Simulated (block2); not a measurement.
# GaNH3 (SMILES [NH2][GaH]): DMRG/ANO-RCC-MB, part 2 of 2

block2 0.5.4. Earlier steps stand in the parts before.

### 3 The quartet: a single-point energy at DMRG/ANO-RCC-MB

The input, make_fcidump.py:

```python
from pyscf import ao2mo, cc, dft, gto, mcscf, mp, scf
from pyscf.tools import fcidump

mol = gto.M(atom="""
N     -0.211900    -0.684000     0.064700
Ga     0.815500     0.782900     0.417000
H     -0.946800    -0.701300    -0.625100
H     -0.115200    -1.569300     0.532000
H      0.508200     2.097900    -0.430100
""", basis="ano-rcc-mb", charge=0, spin=3, verbose=4, max_memory=2000)
print("basis functions: %d" % (mol.nao))
mf = scf.ROHF(mol)
mf.conv_tol = 1e-10
mf.max_cycle = 200
mf.kernel()
if not mf.converged:
    mf = mf.newton().run(mf.mo_coeff, mf.mo_occ)
print("SCF energy: %.10f" % (mf.e_tot))
# single-reference ladder for comparison
ref = scf.UHF(mol).run(mf.make_rdm1(), conv_tol=1e-10)
pt = mp.MP2(ref, frozen=10).run()
mycc = cc.CCSD(ref, frozen=10)
mycc.max_cycle = 150
mycc.kernel()
print("MP2 total energy: %.10f" % (pt.e_tot))
if mycc.converged:
    print(f"CCSD total energy: {mycc.e_tot:.10f}")
    print(f"CCSD(T) total energy: {mycc.e_tot + mycc.ccsd_t():.10f}")
# a few density functionals on the same geometry and basis
ks = dft.UKS(mol, xc="camb3lyp").set(conv_tol=1e-9, verbose=3).run(mf.make_rdm1())
if ks.converged:
    print("E(CAM-B3LYP): %.8f" % (ks.e_tot))
ks = dft.UKS(mol, xc="tpss").set(conv_tol=1e-9, verbose=3).run(mf.make_rdm1())
if ks.converged:
    print(f"E(TPSS): {ks.e_tot:.8f}")
ks = dft.UKS(mol, xc="hse06").set(conv_tol=1e-9, verbose=3).run(mf.make_rdm1())
if ks.converged:
    print("E(HSE06): %.8f" % (ks.e_tot))
ks = dft.UKS(mol, xc="blyp").set(conv_tol=1e-9, verbose=3).run(mf.make_rdm1())
if ks.converged:
    print("E(BLYP): %.8f" % (ks.e_tot))
ks = dft.UKS(mol, xc="revpbe").set(conv_tol=1e-9, verbose=3).run(mf.make_rdm1())
if ks.converged:
    print(f"E(revPBE): {ks.e_tot:.8f}")
# FCIDUMP for the DMRG program
cas = mcscf.CASCI(mf, 16, 21)
h1, ecore = cas.get_h1eff()
fcidump.from_integrals("FCIDUMP", h1, cas.get_h2eff(), 16, 21, nuc=ecore, ms=3)
```

The input, input.conf:

```
sym c1
orbitals FCIDUMP
nelec 21
spin 3
irrep 1
occ 2 2 2 2 2 2 2 2 2 1 1 1 0 0 0 0
cbias 0.2
schedule
0 100 1E-07 1E-04
3 150 1E-07 1E-04
7 200 1E-07 1E-05
10 200 1E-08 0.0
end
maxiter 16
sweep_tol 1E-07
fiedler
mem 2g
num_thrds 1
prefix ./tmp
outputlevel 1
```

Command:

```
$ python make_fcidump.py && block2main input.conf
```

The log of the run:

```text
$ python make_fcidump.py

[INPUT] verbose = 4
[INPUT] num. atoms = 5
[INPUT] num. electrons = 41
[INPUT] charge = 0
[INPUT] spin (= nelec alpha-beta = 2S) = 3
[INPUT] symmetry False subgroup None
[INPUT] Mole.unit = angstrom
[INPUT] Symbol           X                Y                Z      unit          X                Y                Z       unit  Magmom
[INPUT]  1 N     -0.211900000000  -0.684000000000   0.064700000000 AA   -0.400432965795  -1.292572669203   0.122265280259 Bohr   0.0
[INPUT]  2 Ga     0.815500000000   0.782900000000   0.417000000000 AA    1.541071654583   1.479466582922   0.788015793944 Bohr   0.0
[INPUT]  3 H     -0.946800000000  -0.701300000000  -0.625100000000 AA   -1.789192694738  -1.325264931157  -1.181267800466 Bohr   0.0
[INPUT]  4 H     -0.115200000000  -1.569300000000   0.532000000000 AA   -0.217696449550  -2.965547207280   1.005334298269 Bohr   0.0
[INPUT]  5 H      0.508200000000   2.097900000000  -0.430100000000 AA    0.960358816504   3.964456436725  -0.812771206175 Bohr   0.0

nuclear repulsion = 95.419926919988
number of shells = 8
number of NR pGTOs = 191
number of NR cGTOs = 26
basis = ano-rcc-mb
ecp = {}
CPU time:         0.41
basis functions: 26

******** <class 'pyscf.scf.rohf.ROHF'> ********
method = ROHF
initial guess = minao
damping factor = 0
level_shift factor = 0
DIIS = <class 'pyscf.scf.diis.CDIIS'>
diis_start_cycle = 1
diis_space = 8
diis_damp = 0
SCF conv_tol = 1e-10
SCF conv_tol_grad = None
SCF max_cycles = 200
direct_scf = True
direct_scf_tol = 1e-13
chkfile to save SCF result = tmpqwjzgdcr
max_memory 2000 MB (current use 122 MB)
num. doubly occ = 19  num. singly occ = 3
Set gradient conv threshold to 1e-05
init E= -1968.2141784431
[... the frontier-level lines of each cycle are left out ...]
cycle= 1 E= -1968.03462979739  delta_E= 0.18  |g|= 0.208  |ddm|= 2.15
cycle= 2 E= -1968.07089553606  delta_E= -0.0363  |g|= 0.067  |ddm|= 0.412
cycle= 3 E= -1968.0740820368  delta_E= -0.00319  |g|= 0.0164  |ddm|= 0.121
cycle= 4 E= -1968.07441496849  delta_E= -0.000333  |g|= 0.00178  |ddm|= 0.05
cycle= 5 E= -1968.07441738534  delta_E= -2.42e-06  |g|= 0.0004  |ddm|= 0.00377
cycle= 6 E= -1968.0744174905  delta_E= -1.05e-07  |g|= 7.78e-05  |ddm|= 0.00082
cycle= 7 E= -1968.07441749589  delta_E= -5.39e-09  |g|= 2.4e-05  |ddm|= 0.000262
cycle= 8 E= -1968.0744174967  delta_E= -8.08e-10  |g|= 1.59e-05  |ddm|= 0.000152
cycle= 9 E= -1968.07441749751  delta_E= -8.06e-10  |g|= 1.22e-06  |ddm|= 6.62e-05
cycle= 10 E= -1968.07441749751  delta_E= -3.64e-12  |g|= 2.26e-07  |ddm|= 4.62e-06
Extra cycle  E= -1968.07441749751  delta_E= 2.73e-12  |g|= 9.5e-08  |ddm|= 6.73e-07
converged SCF energy = -1968.07441749751
SCF energy: -1968.0744174975

******** <class 'pyscf.scf.uhf.UHF'> ********
method = UHF
initial guess = minao
damping factor = 0
level_shift factor = 0
DIIS = <class 'pyscf.scf.diis.CDIIS'>
diis_start_cycle = 1
diis_space = 8
diis_damp = 0
SCF conv_tol = 1e-10
SCF conv_tol_grad = None
SCF max_cycles = 50
direct_scf = True
direct_scf_tol = 1e-13
chkfile to save SCF result = tmp50glks0j
max_memory 2000 MB (current use 127 MB)
number electrons alpha = 22  beta = 19
Set gradient conv threshold to 1e-05
init E= -1968.07441749751
cycle= 1 E= -1968.07654572867  delta_E= -0.00213  |g|= 0.0214  |ddm|= 0.0757
cycle= 2 E= -1968.07706217477  delta_E= -0.000516  |g|= 0.0121  |ddm|= 0.0359
cycle= 3 E= -1968.0773458246  delta_E= -0.000284  |g|= 0.00346  |ddm|= 0.0427
cycle= 4 E= -1968.07737570746  delta_E= -2.99e-05  |g|= 0.000538  |ddm|= 0.0179
cycle= 5 E= -1968.0773765999  delta_E= -8.92e-07  |g|= 0.000278  |ddm|= 0.00239
cycle= 6 E= -1968.07737691334  delta_E= -3.13e-07  |g|= 8.75e-05  |ddm|= 0.00194
cycle= 7 E= -1968.07737694007  delta_E= -2.67e-08  |g|= 2.59e-05  |ddm|= 0.000573
cycle= 8 E= -1968.07737694184  delta_E= -1.77e-09  |g|= 7.34e-06  |ddm|= 0.00014
cycle= 9 E= -1968.07737694195  delta_E= -1.12e-10  |g|= 1.92e-06  |ddm|= 3.48e-05
cycle= 10 E= -1968.07737694196  delta_E= -1.23e-11  |g|= 6.12e-07  |ddm|= 8.99e-06
Extra cycle  E= -1968.07737694196  delta_E= 1.36e-12  |g|= 3.42e-07  |ddm|= 1.58e-06
converged SCF energy = -1968.07737694196  <S^2> = 3.7600615  2S+1 = 4.0050276

******** <class 'pyscf.mp.ump2.UMP2'> ********
nocc = (np.int64(12), np.int64(9)), nmo = (16, 16)
frozen orbitals 10
max_memory 2000 MB (current use 131 MB)
E(UMP2) = -1968.13120351104  E_corr = -0.0538265690824116
E(SCS-UMP2) = -1968.13688220795  E_corr = -0.0595052659859477
E_corr(same-spin) = -0.00586917336109184
E_corr(oppo-spin) = -0.0479573957213198

******** <class 'pyscf.cc.uccsd.UCCSD'> ********
CC2 = 0
CCSD nocc = (np.int64(12), np.int64(9)), nmo = (16, 16)
frozen orbitals 10
max_cycle = 150
direct = 0
conv_tol = 1e-07
conv_tol_normt = 1e-06
diis_space = 6
diis_start_cycle = 0
diis_start_energy_diff = 1e+09
max_memory 2000 MB (current use 131 MB)
Init t2, MP2 energy = -0.0538265691140928
Init E_corr(UCCSD) = -0.053826569114215
cycle = 1  E_corr(UCCSD) = -0.0669275218553811  dE = -0.0131009527  norm(t1,t2) = 0.0505495
cycle = 2  E_corr(UCCSD) = -0.0715469367893548  dE = -0.00461941493  norm(t1,t2) = 0.0228784
cycle = 3  E_corr(UCCSD) = -0.0751402528885092  dE = -0.0035933161  norm(t1,t2) = 0.0124755
cycle = 4  E_corr(UCCSD) = -0.0752778993899614  dE = -0.000137646501  norm(t1,t2) = 0.00417846
cycle = 5  E_corr(UCCSD) = -0.0753274441229222  dE = -4.9544733e-05  norm(t1,t2) = 0.000921481
cycle = 6  E_corr(UCCSD) = -0.0753292590381843  dE = -1.81491526e-06  norm(t1,t2) = 0.000384313
cycle = 7  E_corr(UCCSD) = -0.0753268693795203  dE = 2.38965866e-06  norm(t1,t2) = 0.000189838
cycle = 8  E_corr(UCCSD) = -0.0753280288779224  dE = -1.1594984e-06  norm(t1,t2) = 6.91914e-05
cycle = 9  E_corr(UCCSD) = -0.0753285274332157  dE = -4.98555293e-07  norm(t1,t2) = 2.87058e-05
cycle = 10  E_corr(UCCSD) = -0.0753283333633249  dE = 1.94069891e-07  norm(t1,t2) = 1.00825e-05
cycle = 11  E_corr(UCCSD) = -0.0753280305031061  dE = 3.02860219e-07  norm(t1,t2) = 4.86734e-06
cycle = 12  E_corr(UCCSD) = -0.0753279214916178  dE = 1.09011488e-07  norm(t1,t2) = 2.15295e-06
cycle = 13  E_corr(UCCSD) = -0.075327887495765  dE = 3.39958528e-08  norm(t1,t2) = 1.17264e-06
cycle = 14  E_corr(UCCSD) = -0.0753278777821383  dE = 9.71362668e-09  norm(t1,t2) = 5.90009e-07
UCCSD converged
E(UCCSD) = -1968.152704819744  E_corr = -0.07532787778213833
MP2 total energy: -1968.1312035110
CCSD total energy: -1968.1527048197
UCCSD(T) correction = -0.000538986697003375
CCSD(T) total energy: -1968.1532438064
radial grids:
    Treutler-Ahlrichs [JCP 102, 346 (1995); DOI:10.1063/1.469408] (M4) radial grids

becke partition: Becke, JCP 88, 2547 (1988); DOI:10.1063/1.454033
pruning grids: <function nwchem_prune at 0x7aa084b8bb00>
grids dens level: 3
symmetrized grids: False
atomic radii adjust function: <function treutler_atomic_radii_adjust at 0x7aa084bbc0e0>
tot grids = 64232










converged SCF energy = -1970.16843590046  <S^2> = 3.7529467  2S+1 = 4.0014731
E(CAM-B3LYP): -1970.16843590
radial grids:
    Treutler-Ahlrichs [JCP 102, 346 (1995); DOI:10.1063/1.469408] (M4) radial grids

becke partition: Becke, JCP 88, 2547 (1988); DOI:10.1063/1.454033
pruning grids: <function nwchem_prune at 0x7aa084b8bb00>
grids dens level: 3
symmetrized grids: False
atomic radii adjust function: <function treutler_atomic_radii_adjust at 0x7aa084bbc0e0>
tot grids = 64232

































converged SCF energy = -1970.0595723385  <S^2> = 3.7523319  2S+1 = 4.0011658
E(TPSS): -1970.05957234
radial grids:
    Treutler-Ahlrichs [JCP 102, 346 (1995); DOI:10.1063/1.469408] (M4) radial grids

becke partition: Becke, JCP 88, 2547 (1988); DOI:10.1063/1.454033
pruning grids: <function nwchem_prune at 0x7aa084b8bb00>
grids dens level: 3
symmetrized grids: False
atomic radii adjust function: <function treutler_atomic_radii_adjust at 0x7aa084bbc0e0>
tot grids = 64232









converged SCF energy = -1969.75460067627  <S^2> = 3.7528892  2S+1 = 4.0014443
E(HSE06): -1969.75460068
radial grids:
    Treutler-Ahlrichs [JCP 102, 346 (1995); DOI:10.1063/1.469408] (M4) radial grids

becke partition: Becke, JCP 88, 2547 (1988); DOI:10.1063/1.454033
pruning grids: <function nwchem_prune at 0x7aa084b8bb00>
grids dens level: 3
symmetrized grids: False
atomic radii adjust function: <function treutler_atomic_radii_adjust at 0x7aa084bbc0e0>
tot grids = 64232



















































SCF not converged.
SCF energy = -1969.93578190529 after 50 cycles  <S^2> = 3.7520682  2S+1 = 4.0010339
radial grids:
    Treutler-Ahlrichs [JCP 102, 346 (1995); DOI:10.1063/1.469408] (M4) radial grids

becke partition: Becke, JCP 88, 2547 (1988); DOI:10.1063/1.454033
pruning grids: <function nwchem_prune at 0x7aa084b8bb00>
grids dens level: 3
symmetrized grids: False
atomic radii adjust function: <function treutler_atomic_radii_adjust at 0x7aa084bbc0e0>
tot grids = 64232



















































SCF not converged.
SCF energy = -1969.73642710601 after 50 cycles  <S^2> = 3.7521422  2S+1 = 4.0010709

$ block2main input.conf

********************************** INPUT START **********************************
sym                                                             c1
orbitals                                                   FCIDUMP
nelec                                                           21
spin                                                             3
irrep                                                            1
occ                                2 2 2 2 2 2 2 2 2 1 1 1 0 0 0 0
cbias                                                          0.2
maxiter                                                         16
sweep_tol                                                    1E-07
fiedler
mem                                                             2g
num_thrds                                                        1
prefix                                                       ./tmp
outputlevel                                                      1
schedule                  Sweep   0-   2 : Mmps =   100 Noise =    0.0001 DavTol =     1e-07
                          Sweep   3-   6 : Mmps =   150 Noise =    0.0001 DavTol =     1e-07
                          Sweep   7-   9 : Mmps =   200 Noise =     1e-05 DavTol =     1e-07
                          Sweep  10-  15 : Mmps =   200 Noise =         0 DavTol =     1e-08
********************************** INPUT END   **********************************

SPIN ADAPTED - REAL DOMAIN - DOUBLE PREC
qc mpo type =  QCTypes.Conventional
 UseMainStack = 0 MinDiskUsage = 1 MinMemUsage = 0 IBuf = 0 OBuf = 0
 FPCompression: prec = 1.00e-16 chunk = 1024
 IMain = 0 B / 134 MB DMain = 0 B / 687 MB ISeco = 0 B / 57.2 MB DSeco = 0 B / 1.01 GB
 OpenMP = 1 TBB = 0 BLIS = 0 MKL = GNU 2024.0.2 SeqType = Tasked AlignType = None MKLIntLen = 4
 THREADING = 2 layers : Global | Operator BatchedGEMM
 NUMBER : Global = 1 Operator = 1 Quanta = 0 MKL = 1
 COMPLEX = 1 SINGLE-PREC = 1 KSYMM = 0
using fiedler reorder =  [ 3  5  1  4  2  0  7 10 12  6  8 11 13 14  9 15]
read integral finished 0.013500666012987494
integral sym error =            0
MinMPOMemUsage =  False
MPS =  CCRRRRRRRRRRRRRR 0 2 < N=21 S=3/2 PG=0 >
GS INIT MPS BOND DIMS =       1     3    10    35   105   113   115   117   115   116   109   121   114    64    16     4     1
pre-mpo memory usage =  169 MB
build mpo start ...
build mpo finished ... Tread = 0.000 Twrite = 0.000 T = 0.017
simpl mpo start ...
simpl mpo finished ... Tread = 0.000 Twrite = 0.000 T = 0.052
GS MPO BOND DIMS =      21    28    39    54    73    96   123   154   123    96    73    54    39    28    21     1
build 1pdm mpo 0.10957567603327334
build identity mpo 0.11047527100890875
memory usage =  199 MB
para mpo finished 0.11083974200300872
env init finished 0.34505998401436955

Sweep =    0 | Direction =  forward | Bond dimension =  100 | Noise =  1.00e-04 | Dav threshold =  1.00e-07
Time elapsed =      5.545 | E =   -1968.1508006824 | DW = 2.30014e-05

Sweep =    1 | Direction = backward | Bond dimension =  100 | Noise =  1.00e-04 | Dav threshold =  1.00e-07
Time elapsed =      6.937 | E =   -1968.1529731649 | DE = -2.17e-03 | DW = 7.53947e-05

Sweep =    2 | Direction =  forward | Bond dimension =  100 | Noise =  1.00e-04 | Dav threshold =  1.00e-07
Time elapsed =      8.105 | E =   -1968.1532149275 | DE = -2.42e-04 | DW = 7.65233e-05

Sweep =    3 | Direction = backward | Bond dimension =  150 | Noise =  1.00e-04 | Dav threshold =  1.00e-07
Time elapsed =      9.766 | E =   -1968.1532975620 | DE = -8.26e-05 | DW = 1.87944e-05

Sweep =    4 | Direction =  forward | Bond dimension =  150 | Noise =  1.00e-04 | Dav threshold =  1.00e-07
Time elapsed =     12.007 | E =   -1968.1533623875 | DE = -6.48e-05 | DW = 2.39433e-05

Sweep =    5 | Direction = backward | Bond dimension =  150 | Noise =  1.00e-04 | Dav threshold =  1.00e-07
Time elapsed =     14.264 | E =   -1968.1533705067 | DE = -8.12e-06 | DW = 2.55237e-05

Sweep =    6 | Direction =  forward | Bond dimension =  150 | Noise =  1.00e-04 | Dav threshold =  1.00e-07
Time elapsed =     16.534 | E =   -1968.1533735349 | DE = -3.03e-06 | DW = 2.52014e-05

Sweep =    7 | Direction = backward | Bond dimension =  200 | Noise =  1.00e-05 | Dav threshold =  1.00e-07
Time elapsed =     19.750 | E =   -1968.1533891546 | DE = -1.56e-05 | DW = 7.41415e-06

Sweep =    8 | Direction =  forward | Bond dimension =  200 | Noise =  1.00e-05 | Dav threshold =  1.00e-07
Time elapsed =     24.049 | E =   -1968.1534163881 | DE = -2.72e-05 | DW = 1.02631e-05

Sweep =    9 | Direction = backward | Bond dimension =  200 | Noise =  1.00e-05 | Dav threshold =  1.00e-07
Time elapsed =     28.058 | E =   -1968.1534185953 | DE = -2.21e-06 | DW = 9.10993e-06

Sweep =   10 | Direction =  forward | Bond dimension =  200 | Noise =  0.00e+00 | Dav threshold =  1.00e-08
Time elapsed =     32.528 | E =   -1968.1534194742 | DE = -8.79e-07 | DW = 1.01904e-05

Sweep =   11 | Direction = backward | Bond dimension =  200 | Noise =  0.00e+00 | Dav threshold =  1.00e-08
Time elapsed =     36.739 | E =   -1968.1534204994 | DE = -1.03e-06 | DW = 8.63955e-06

Sweep =   12 | Direction =  forward | Bond dimension =  200 | Noise =  0.00e+00 | Dav threshold =  1.00e-08
Time elapsed =     41.225 | E =   -1968.1534205889 | DE = -8.96e-08 | DW = 1.04545e-05

Final canonical form =  LLLLLLLLLLLLLLLC 14
DMRG Energy = -1968.153420588926338
```

Run time: 1.8 min. Hardware: 1 thread of Intel Xeon 6975P-C (Granite Rapids), shared host; peak memory 0.37 GiB.

### 4 Outcome

What follows sums up all 2 parts.

Level: DMRG/ANO-RCC-MB, 10 core orbitals frozen.

| quantity | value |
| --- | --- |
| run 1, DMRG/ANO-RCC-MB: total energy | -1968.30921 Eh |
| quartet: total energy | -1968.15342 Eh |
| vertical energy of the quartet above the doublet | 4.239 eV |

At this shape the quartet lies 4.24 eV (98 kcal/mol) above the doublet. In a minimal basis such a difference can be off by several eV, whatever the method. The basis (run 1, DMRG/ANO-RCC-MB) was made for a relativistic Hamiltonian, but the run is non-relativistic. The basis (quartet) was made for a relativistic Hamiltonian, but the run is non-relativistic.
